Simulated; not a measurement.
# C₂H₃BrO: single points with varied inputs

How do the results and run time of C₂H₃BrO respond when the settings are drawn wide?

The runs use an electronic-structure code, Gaussian basis; the settings change from run to run.

## Step 1: The geometry

The structure was relaxed beforehand with PBE0-D4 in a triple-zeta def2 set.

SMILES `BrC1CO1`, 7 atoms, charge 0, spin multiplicity 1.

Atoms are counted from 1 here; the program's logs count them from 0.

Bond lengths: Br1–C2 1.922 Å, C2–C3 1.452 Å, C2–O4 1.381 Å, C2–H5 1.084 Å, C3–O4 1.431 Å, C3–H6 1.085 Å, C3–H7 1.086 Å. Angles: Br1–C2–C3 120.1°, Br1–C2–O4 117.3°, Br1–C2–H5 110.1°, C3–C2–O4 60.7°, C3–C2–H5 123.1°, O4–C2–H5 117.2°, C2–C3–O4 57.2°, C2–C3–H6 118.5°, C2–C3–H7 119.9°, O4–C3–H6 115.0°, O4–C3–H7 115.2°, H6–C3–H7 116.8°, C2–O4–C3 62.1°.

## Step 2: r2SCANh/ANO-RCC-VTZP

Options: charge -1, multiplicity 2.

in.yaml reads:

```yaml
crystal:
  periodic: [false, false, false]
  atoms:
    - {symbol: Br, position_ang: [1.345694, -0.896659, -1.581266]}
    - {symbol: C, position_ang: [-0.150179, -0.459869, -0.456728]}
    - {symbol: C, position_ang: [0.018221, 0.455853, 0.656881]}
    - {symbol: O, position_ang: [-0.661116, 0.819762, -0.549422]}
    - {symbol: H, position_ang: [-0.860995, -1.278575, -0.448071]}
    - {symbol: H, position_ang: [0.985503, 0.927272, 0.798503]}
    - {symbol: H, position_ang: [-0.615727, 0.364216, 1.534302]}
basis:
  gaussian: {orbitals: ANO-RCC-VTZP}
total_charge: -1
magnetization: {spin_polarized: true, initial_magnetization: 1}
hamiltonian: {xc: {name: r2SCANh}}
output: {forces: true}
```

Command:

```
dft run in.yaml --threads 2 --pin off --events-out ev --progress --plain --max-ram 4352MiB
```

The program printed, cut to the lines that bear on the results:

```text
Functional definition: r2SCANh
  name "r2SCANh"
  cite "Bursch, Neugebauer, Ehlert & Grimme, J. Chem. Phys. 156, 134105 (2022) doi:10.1063/5.0086040"
  cite "Furness, Kaplan, Ning, Perdew & Sun, J. Phys. Chem. Lett. 11, 8208 (2020) doi:10.1021/acs.jpclett.0c02405"
  cite "Furness, Kaplan, Ning, Perdew & Sun, J. Phys. Chem. Lett. 11, 9248 (2020) doi:10.1021/acs.jpclett.0c03077"
  parent r2scan
[...]
1232 factors; their error is unknown
[...]
mean field -75089.07574770 eV, -2759.4726365242 hartree, gradient 1.6e-5 eV, S^2 0.750436; 7 other end points of the search recorded, 0 dependent functions left out
[...]
reference -75089.07577768 eV, -2759.4726376263 hartree; 30, 29 occupied and 145, 146 virtual orbitals, 1232 factors
Total energy: -75089.07577768 eV, -2759.4726376263 hartree
Relativity: scalar
Atom 0 at     1.345694    -0.896659    -1.581266 Å, force     0.727188    -0.147527    -0.544240 eV/Å
Atom 1 at    -0.150179    -0.459869    -0.456728 Å, force    -0.729759     0.245526     0.593519 eV/Å
Atom 2 at     0.018221     0.455853     0.656881 Å, force     0.030900    -0.063493     0.317400 eV/Å
Atom 3 at    -0.661116     0.819762    -0.549422 Å, force    -0.040540     0.192948    -0.372091 eV/Å
Atom 4 at    -0.860995    -1.278575    -0.448071 Å, force    -0.084156    -0.172353     0.051445 eV/Å
Atom 5 at     0.985503     0.927272     0.798503 Å, force     0.038566     0.006630    -0.019441 eV/Å
Atom 6 at    -0.615727     0.364216     1.534302 Å, force     0.057801    -0.061731    -0.026591 eV/Å
Dipole moment:     1.286672     0.111245    -1.428091 e Å
```

Wall time 48 s (2 threads of Arm Neoverse V1, shared host); peak memory 0.81 GiB.

Largest force 0.972 eV/Å, ⟨S²⟩ 0.750.

## Step 3: BHLYP/6-31G*

This run has the search for lower states set to full.

Changes to in.yaml since step 2:

```diff
@@ -11,6 +11,4 @@
 basis:
-  gaussian: {orbitals: ANO-RCC-VTZP}
-total_charge: -1
-magnetization: {spin_polarized: true, initial_magnetization: 1}
-hamiltonian: {xc: {name: r2SCANh}}
-output: {forces: true}
+  gaussian: {orbitals: "6-31G*"}
+hamiltonian: {xc: {name: BHLYP}}
+scf: {lower_state_search: full}
```

Same command.

The program printed:

```text
Functional definition: BHLYP
  name "BHLYP"
  cite "Becke, J. Chem. Phys. 98, 1372 (1993) doi:10.1063/1.464304"
  cite "Becke, Phys. Rev. A 38, 3098 (1988) doi:10.1103/PhysRevA.38.3098"
  cite "Lee, Yang & Parr, Phys. Rev. B 37, 785 (1988) doi:10.1103/PhysRevB.37.785"
  parameter a = 0.5
  exchange = (1 - a)*b88_x + a*exact_x
  correlation = lyp_c
843 factors; integrals over basis functions are off by at most 7.9e-4 eV
mean field evaluation 1: about -74201.9665 eV, gradient 2.8e1 eV
mean field evaluation 2: about -74202.2490 eV, gradient 2.8e1 eV
mean field evaluation 4: about -74203.7583 eV, gradient 4.1e0 eV
mean field evaluation 8: about -74203.7948 eV, gradient 9.1e-2 eV
mean field evaluation 16: about -74203.7949 eV, gradient 1.7e-5 eV
mean field -74203.79485122 eV, -2726.9391636435 hartree, gradient 1.7e-5 eV, S^2 0.000000; 0 other end points of the search recorded, 0 dependent functions left out
reference -74203.79497123 eV, -2726.9391680539 hartree; 29, 29 occupied and 57, 57 virtual orbitals, 843 factors
Total energy: -74203.79497123 eV, -2726.9391680539 hartree
```

It took 1.6 s on 2 threads of Arm Neoverse V1, shared host.

## Step 4: B2PLYP/STO-3G

This run has unrestricted orbitals.

Changes to in.yaml since step 3:

```diff
@@ -11,4 +11,4 @@
 basis:
-  gaussian: {orbitals: "6-31G*"}
-hamiltonian: {xc: {name: BHLYP}}
-scf: {lower_state_search: full}
+  gaussian: {orbitals: STO-3G}
+magnetization: {spin_polarized: true, initial_magnetization: 0}
+hamiltonian: {xc: {name: B2PLYP}}
```

Same command.

The program printed, cut to the lines that bear on the results:

```text
Functional definition: B2PLYP
  name "B2PLYP"
  cite "Grimme, J. Chem. Phys. 124, 034108 (2006) doi:10.1063/1.2148954"
  cite "Becke, Phys. Rev. A 38, 3098 (1988) doi:10.1103/PhysRevA.38.3098"
  cite "Lee, Yang & Parr, Phys. Rev. B 37, 785 (1988) doi:10.1103/PhysRevB.37.785"
[...]
436 factors; integrals over basis functions are off by at most 3.5e-5 eV
[...]
mean field -73378.04741769 eV, -2696.5935051732 hartree, gradient 6.0e-6 eV, S^2 0.000000; 0 other end points of the search recorded, 0 dependent functions left out
12 core orbitals not correlated: weight in the atoms' cores, before any rotation towards them, 1.000 or more for the frozen orbitals, at most 0.000 for the correlated occupied ones
reference -73378.04751238 eV, -2696.5935086530 hartree; 17, 17 occupied and 7, 7 virtual orbitals, 436 factors
second order -5.60086680 eV of doubles, -0.00000000 eV of singles
Total energy: -73379.55974642 eV, -2696.6490822288 hartree
```

Run time: 1 s. Hardware: 2 threads of Arm Neoverse V1, shared host.

⟨S²⟩ 0.000.

## Step 5: B2PLYP/def2-TZVPD

This run has coordinates scaled by 1.12.

in.yaml reads:

```yaml
crystal:
  periodic: [false, false, false]
  atoms:
    - {symbol: Br, position_ang: [1.507177, -1.004258, -1.771018]}
    - {symbol: C, position_ang: [-0.168201, -0.515053, -0.511535]}
    - {symbol: C, position_ang: [0.020407, 0.510555, 0.735707]}
    - {symbol: O, position_ang: [-0.740450, 0.918133, -0.615353]}
    - {symbol: H, position_ang: [-0.964315, -1.432003, -0.501840]}
    - {symbol: H, position_ang: [1.103763, 1.038545, 0.894324]}
    - {symbol: H, position_ang: [-0.689614, 0.407922, 1.718418]}
basis:
  gaussian: {orbitals: def2-TZVPD}
hamiltonian: {xc: {name: B2PLYP}}
output: {forces: true}
```

The command is unchanged.

The program printed, cut to the lines that bear on the results:

```text
Functional definition: B2PLYP
  name "B2PLYP"
  cite "Grimme, J. Chem. Phys. 124, 034108 (2006) doi:10.1063/1.2148954"
  cite "Becke, Phys. Rev. A 38, 3098 (1988) doi:10.1103/PhysRevA.38.3098"
  cite "Lee, Yang & Parr, Phys. Rev. B 37, 785 (1988) doi:10.1103/PhysRevB.37.785"
[...]
1315 factors; integrals over basis functions are off by at most 7.3e-4 eV
[...]
mean field -74193.04674794 eV, -2726.5441781333 hartree, gradient 2.9e-6 eV, S^2 0.000000; 0 other end points of the search recorded, 0 dependent functions left out
12 core orbitals not correlated: weight in the atoms' cores, before any rotation towards them, 1.000 or more for the frozen orbitals, at most 0.000 for the correlated occupied ones
reference -74193.04691772 eV, -2726.5441843727 hartree; 17, 17 occupied and 169, 169 virtual orbitals, 1315 factors
second order -28.99476535 eV of doubles, -0.00000000 eV of singles
[...]
Total energy: -74200.87550436 eV, -2726.8318796255 hartree
Atom 0 at     1.507177    -1.004258    -1.771018 Å, force    -1.990304     0.666921     1.507578 eV/Å
Atom 1 at    -0.168201    -0.515053    -0.511535 Å, force    -1.052010     2.365179     1.646464 eV/Å
Atom 2 at     0.020407     0.510555     0.735707 Å, force    -0.268112    -0.828559    -1.779232 eV/Å
Atom 3 at    -0.740450     0.918133    -0.615353 Å, force     2.359824    -3.632964     2.199034 eV/Å
Atom 4 at    -0.964315    -1.432003    -0.501840 Å, force     2.148401     2.525983    -0.173818 eV/Å
Atom 5 at     1.103763     1.038545     0.894324 Å, force    -2.979477    -1.379803    -0.619201 eV/Å
Atom 6 at    -0.689614     0.407922     1.718418 Å, force     1.781678     0.283243    -2.780823 eV/Å
Dipole moment:    -0.096399    -0.137942     0.529789 e Å
```

Wall time 20 s (2 threads of Arm Neoverse V1, shared host); peak memory 0.66 GiB.

Largest force 4.858 eV/Å, dipole 2.67 D.

## Step 6: r2SCANh/x2c-TZVPPall

This run has atoms shaken by 0.15 Å, a grid of angular degree 23, D3(BJ) dispersion, the search for lower states set to light.

in.yaml reads:

```yaml
crystal:
  periodic: [false, false, false]
  atoms:
    - {symbol: Br, position_ang: [1.443352, -0.676295, -1.670673]}
    - {symbol: C, position_ang: [-0.468794, -0.397550, -0.375543]}
    - {symbol: C, position_ang: [0.024381, 0.369661, 0.496081]}
    - {symbol: O, position_ang: [-0.603614, 0.624597, -0.529736]}
    - {symbol: H, position_ang: [-0.642572, -1.294614, -0.401528]}
    - {symbol: H, position_ang: [0.728867, 0.954218, 0.885794]}
    - {symbol: H, position_ang: [-0.534819, 0.274030, 1.360771]}
basis:
  gaussian: {orbitals: x2c-TZVPPall, final_grid: {core_spheres: 8, valence_spheres: 7, degree: 23}}
hamiltonian: {xc: {name: r2SCANh}, dispersion: d3bj}
scf: {lower_state_search: light}
```

The command is unchanged.

The program printed, cut to the lines that bear on the results:

```text
Warning: the engine holds no damping parameters fitted to this dispersion correction and functional, so the run takes those fitted to r2scanh beside the three-body term, which d3bj leaves out (hamiltonian.dispersion, under Limitations)
Functional definition: r2SCANh
  name "r2SCANh"
  cite "Bursch, Neugebauer, Ehlert & Grimme, J. Chem. Phys. 156, 134105 (2022) doi:10.1063/5.0086040"
  cite "Furness, Kaplan, Ning, Perdew & Sun, J. Phys. Chem. Lett. 11, 8208 (2020) doi:10.1021/acs.jpclett.0c02405"
  cite "Furness, Kaplan, Ning, Perdew & Sun, J. Phys. Chem. Lett. 11, 9248 (2020) doi:10.1021/acs.jpclett.0c03077"
  parent r2scan
[...]
1080 factors; their error is unknown
[...]
mean field -75081.26230935 eV, -2759.1854979613 hartree, gradient 2.7e-5 eV, S^2 0.000000; 0 other end points of the search recorded, 0 dependent functions left out
reference -75081.26231722 eV, -2759.1854982502 hartree; 29, 29 occupied and 154, 154 virtual orbitals, 1080 factors
Total energy: -75081.29753549 eV, -2759.1867924981 hartree
Relativity: scalar
```

Run time: 3.7 s. Hardware: 2 threads of Arm Neoverse V1, shared host; peak memory 0.41 GiB.

## Step 7: revPBE/6-31G*

Options: multiplicity 3, a point charge of 2.00 e beside it.

in.yaml reads:

```yaml
crystal:
  periodic: [false, false, false]
  atoms:
    - {symbol: Br, position_ang: [1.345694, -0.896659, -1.581266]}
    - {symbol: C, position_ang: [-0.150179, -0.459869, -0.456728]}
    - {symbol: C, position_ang: [0.018221, 0.455853, 0.656881]}
    - {symbol: O, position_ang: [-0.661116, 0.819762, -0.549422]}
    - {symbol: H, position_ang: [-0.860995, -1.278575, -0.448071]}
    - {symbol: H, position_ang: [0.985503, 0.927272, 0.798503]}
    - {symbol: H, position_ang: [-0.615727, 0.364216, 1.534302]}
basis:
  gaussian: {orbitals: "6-31G*", point_charges: [{charge: 2.00, position_ang: [4.680, 0.676, -0.142]}]}
magnetization: {spin_polarized: true, initial_magnetization: 2}
hamiltonian: {xc: {name: revPBE}}
output: {forces: true}
```

Same command.

The program printed, cut to the lines that bear on the results:

```text
Functional definition: revPBE
  name "revPBE"
  cite "Zhang & Yang, Phys. Rev. Lett. 80, 890 (1998) doi:10.1103/PhysRevLett.80.890"
  cite "Perdew, Burke & Ernzerhof, Phys. Rev. Lett. 77, 3865 (1996) doi:10.1103/PhysRevLett.77.3865"
[...]
951 factors; their error is unknown
[...]
mean field -74194.74654723 eV, -2726.6066446052 hartree, gradient 3.0e-5 eV, S^2 2.002356; 6 other end points of the search recorded, 0 dependent functions left out
[...]
reference -74194.74657850 eV, -2726.6066457543 hartree; 30, 28 occupied and 56, 58 virtual orbitals, 951 factors
Total energy: -74194.74657850 eV, -2726.6066457543 hartree
Atom 0 at     1.345694    -0.896659    -1.581266 Å, force     5.589275    -0.873283    -3.375247 eV/Å
Atom 1 at    -0.150179    -0.459869    -0.456728 Å, force    -3.737182    -1.651930     2.485743 eV/Å
Atom 2 at     0.018221     0.455853     0.656881 Å, force    -0.732812    -0.093601     0.766906 eV/Å
Atom 3 at    -0.661116     0.819762    -0.549422 Å, force    -0.398915     2.614478    -0.539450 eV/Å
Atom 4 at    -0.860995    -1.278575    -0.448071 Å, force    -0.734024    -0.343943     0.489137 eV/Å
Atom 5 at     0.985503     0.927272     0.798503 Å, force     0.731695     0.708767     0.192884 eV/Å
Atom 6 at    -0.615727     0.364216     1.534302 Å, force    -0.275873    -0.115792     0.372283 eV/Å
Dipole moment:    -0.917240     0.012422     0.647324 e Å
```

It took 5 s on 2 threads of Arm Neoverse V1, shared host.

Largest force 6.587 eV/Å, dipole 5.39 D, ⟨S²⟩ 2.002.

## Step 8: HSE06/6-31G*

Set apart from the defaults: atoms shaken by 0.08 Å, D4 dispersion.

in.yaml reads:

```yaml
crystal:
  periodic: [false, false, false]
  atoms:
    - {symbol: Br, position_ang: [1.326726, -0.902993, -1.405353]}
    - {symbol: C, position_ang: [-0.311235, -0.524569, -0.364495]}
    - {symbol: C, position_ang: [0.121089, 0.374989, 0.698545]}
    - {symbol: O, position_ang: [-0.617674, 0.732822, -0.576375]}
    - {symbol: H, position_ang: [-0.992244, -1.081213, -0.469812]}
    - {symbol: H, position_ang: [1.037247, 0.703139, 0.779086]}
    - {symbol: H, position_ang: [-0.646707, 0.428012, 1.540235]}
basis:
  gaussian: {orbitals: "6-31G*"}
hamiltonian: {xc: {name: HSE06}, dispersion: d4}
output: {forces: true}
```

Same command.

The program printed, cut to the lines that bear on the results:

```text
Functional definition: HSE06
  name "HSE06"
  cite "Heyd, Scuseria & Ernzerhof, J. Chem. Phys. 118, 8207 (2003) doi:10.1063/1.1564060"
  cite "Krukau, Vydrov, Izmaylov & Scuseria, J. Chem. Phys. 125, 224106 (2006) doi:10.1063/1.2404663"
  cite "Heyd & Scuseria, J. Chem. Phys. 120, 7274 (2004) doi:10.1063/1.1668634"
  cite "Ernzerhof & Perdew, J. Chem. Phys. 109, 3313 (1998) doi:10.1063/1.476928"
  cite "Perdew, Burke & Ernzerhof, Phys. Rev. Lett. 77, 3865 (1996) doi:10.1103/PhysRevLett.77.3865"
  parent pbe
[...]
  # The whole range is PBE's own exchange, as in plane waves. The composition of these papers is wPBEh.
[...]
841 factors; integrals over basis functions are off by at most 1.0e-3 eV
89 factors; integrals over basis functions are off by at most 2.4e-7 eV
[...]
mean field -74191.84787616 eV, -2726.5001204082 hartree, gradient 7.6e-6 eV, S^2 0.000000; 0 other end points of the search recorded, 0 dependent functions left out
[...]
reference -74191.84789809 eV, -2726.5001212140 hartree; 29, 29 occupied and 57, 57 virtual orbitals, 841 factors
Total energy: -74191.94732921 eV, -2726.5037752403 hartree
Atom 0 at     1.326726    -0.902993    -1.405353 Å, force     0.148964    -1.158904    -0.619336 eV/Å
Atom 1 at    -0.311235    -0.524569    -0.364495 Å, force    11.743301     7.309206     0.634229 eV/Å
Atom 2 at     0.121089     0.374989     0.698545 Å, force    -8.902799    -1.710592     0.154859 eV/Å
Atom 3 at    -0.617674     0.732822    -0.576375 Å, force     0.033106     2.873642     1.216506 eV/Å
Atom 4 at    -0.992244    -1.081213    -0.469812 Å, force    -9.612701    -9.270253    -1.000567 eV/Å
Atom 5 at     1.037247     0.703139     0.779086 Å, force     4.994041     1.687027     0.384209 eV/Å
Atom 6 at    -0.646707     0.428012     1.540235 Å, force     1.596088     0.269874    -0.769901 eV/Å
Dipole moment:    -0.218289    -0.049127     0.525250 e Å
```

It took 2.4 s on 2 threads of Arm Neoverse V1, shared host.

Largest force 13.847 eV/Å, dipole 2.74 D.

## Step 9: wB97/x2c-TZVPPall

This run has charge +1, multiplicity 2, a grid of angular degree 11, relativity set to scalar, the search for lower states set to off.

in.yaml reads:

```yaml
crystal:
  periodic: [false, false, false]
  atoms:
    - {symbol: Br, position_ang: [1.345694, -0.896659, -1.581266]}
    - {symbol: C, position_ang: [-0.150179, -0.459869, -0.456728]}
    - {symbol: C, position_ang: [0.018221, 0.455853, 0.656881]}
    - {symbol: O, position_ang: [-0.661116, 0.819762, -0.549422]}
    - {symbol: H, position_ang: [-0.860995, -1.278575, -0.448071]}
    - {symbol: H, position_ang: [0.985503, 0.927272, 0.798503]}
    - {symbol: H, position_ang: [-0.615727, 0.364216, 1.534302]}
basis:
  gaussian: {orbitals: x2c-TZVPPall, final_grid: {core_spheres: 5, valence_spheres: 4, degree: 11}}
total_charge: 1
magnetization: {spin_polarized: true, initial_magnetization: 1}
hamiltonian: {xc: {name: wB97}, pseudopotentials: {relativity: scalar}}
scf: {lower_state_search: off}
```

The command is unchanged.

The program printed, cut to the lines that bear on the results:

```text
Functional definition: wB97
  name "wB97"
  cite "Chai & Head-Gordon, J. Chem. Phys. 128, 084106 (2008) doi:10.1063/1.2834918"
  cite "Becke, J. Chem. Phys. 107, 8554 (1997) doi:10.1063/1.475007"
[...]
  # The coefficients of nought are those of the uniform gas.
[...]
      + integral(e_c_pw_opposite_spin*poly(b97_u_opposite, 1, cos1, cos2, cos3, cos4))
[...]
1066 factors; their error is unknown
291 factors; integrals over basis functions are off by at most 4.6e-5 eV
[...]
mean field -75087.29625343 eV, -2759.4072413163 hartree, gradient 9.0e-6 eV, S^2 0.756272; 0 other end points of the search recorded, 0 dependent functions left out
reference -75087.29624723 eV, -2759.4072410882 hartree; 29, 28 occupied and 154, 155 virtual orbitals, 1066 factors
Total energy: -75087.29624723 eV, -2759.4072410882 hartree
Relativity: scalar
Checks for a lower state left out: stability, starts, cluster_reference, orbital_swaps, neighbouring_geometries, increment
```

Run time: 5.5 s. Hardware: 2 threads of Arm Neoverse V1, shared host; peak memory 0.42 GiB.

⟨S²⟩ 0.756.

## Step 10: B97/def2-TZVPD

Set apart from the defaults: unrestricted orbitals, atoms shaken by 0.15 Å, the search for lower states set to full.

in.yaml reads:

```yaml
crystal:
  periodic: [false, false, false]
  atoms:
    - {symbol: Br, position_ang: [1.376852, -0.760399, -1.724827]}
    - {symbol: C, position_ang: [0.124123, -0.432185, -0.673708]}
    - {symbol: C, position_ang: [-0.008305, 0.537055, 0.538060]}
    - {symbol: O, position_ang: [-0.618850, 0.926990, -0.296648]}
    - {symbol: H, position_ang: [-0.806703, -1.070158, -0.315290]}
    - {symbol: H, position_ang: [1.009086, 0.978669, 0.832933]}
    - {symbol: H, position_ang: [-0.843040, -0.020135, 1.762361]}
basis:
  gaussian: {orbitals: def2-TZVPD}
magnetization: {spin_polarized: true, initial_magnetization: 0}
hamiltonian: {xc: {name: B97}}
scf: {lower_state_search: full}
output: {forces: true}
```

The command is unchanged.

The program printed, cut to the lines that bear on the results:

```text
Functional definition: B97
  name "B97"
  cite "Becke, J. Chem. Phys. 107, 8554 (1997) doi:10.1063/1.475007"
[...]
      + integral(e_c_pw_opposite_spin*poly(b97_u_opposite, cos0, cos1, cos2))
1141 factors; their error is unknown
[...]
mean field -74206.03790533 eV, -2727.0215943617 hartree, gradient 4.0e-5 eV, S^2 0.000000; 0 other end points of the search recorded, 0 dependent functions left out
[...]
reference -74206.03793919 eV, -2727.0215956062 hartree; 29, 29 occupied and 169, 169 virtual orbitals, 1141 factors
Total energy: -74206.03793919 eV, -2727.0215956062 hartree
Atom 0 at     1.376852    -0.760399    -1.724827 Å, force     4.335612    -0.590481    -3.990827 eV/Å
Atom 1 at     0.124123    -0.432185    -0.673708 Å, force    -8.777473    -0.024055     7.903106 eV/Å
Atom 2 at    -0.008305     0.537055     0.538060 Å, force    11.319358    -8.544144    16.525694 eV/Å
Atom 3 at    -0.618850     0.926990    -0.296648 Å, force   -10.418707     7.787953   -16.451983 eV/Å
Atom 4 at    -0.806703    -1.070158    -0.315290 Å, force     2.427758     0.217871    -2.151805 eV/Å
Atom 5 at     1.009086     0.978669     0.832933 Å, force    -1.142236    -0.070905     0.573683 eV/Å
Atom 6 at    -0.843040    -0.020135     1.762361 Å, force     2.255687     1.223762    -2.407869 eV/Å
Dipole moment:     0.216118    -0.143911    -0.177112 e Å
```

Wall time 21 s (2 threads of Arm Neoverse V1, shared host); peak memory 0.69 GiB.

Largest force 21.777 eV/Å, dipole 1.51 D, ⟨S²⟩ 0.000.

## Step 11: All runs side by side

| level | charge | multiplicity | geometry | functions | energy (eV) | time |
| --- | --- | --- | --- | --- | --- | --- |
| r2SCANh/ANO-RCC-VTZP | -1 | 2 | relaxed | 175 | -75089.076 | 48 s |
| BHLYP/6-31G* | 0 | 1 | relaxed | 86 | -74203.795 | 1.6 s |
| B2PLYP/STO-3G | 0 | 1 | relaxed | 36 | -73379.560 | 1 s |
| B2PLYP/def2-TZVPD | 0 | 1 | scaled | 198 | -74200.876 | 20 s |
| r2SCANh/x2c-TZVPPall | 0 | 1 | shaken | 183 | -75081.298 | 3.7 s |
| revPBE/6-31G* | 0 | 3 | relaxed, point charge | 86 | -74194.747 | 5 s |
| HSE06/6-31G* | 0 | 1 | shaken | 86 | -74191.947 | 2.4 s |
| wB97/x2c-TZVPPall | 1 | 2 | relaxed | 183 | -75087.296 | 5.5 s |
| B97/def2-TZVPD | 0 | 1 | shaken | 198 | -74206.038 | 21 s |

## Step 12: Summary of results

| quantity | value |
| --- | --- |
| runs | 9 |
| quickest | B2PLYP/STO-3G, 1 s |
| slowest | r2SCANh/ANO-RCC-VTZP, 48 s |
| spread of total energies, same state and geometry | 824.2 eV |

**Reading.** Run time spans a factor of 48, from B2PLYP/STO-3G to r2SCANh/ANO-RCC-VTZP. The jobs differ in tasks and options as well as level. 
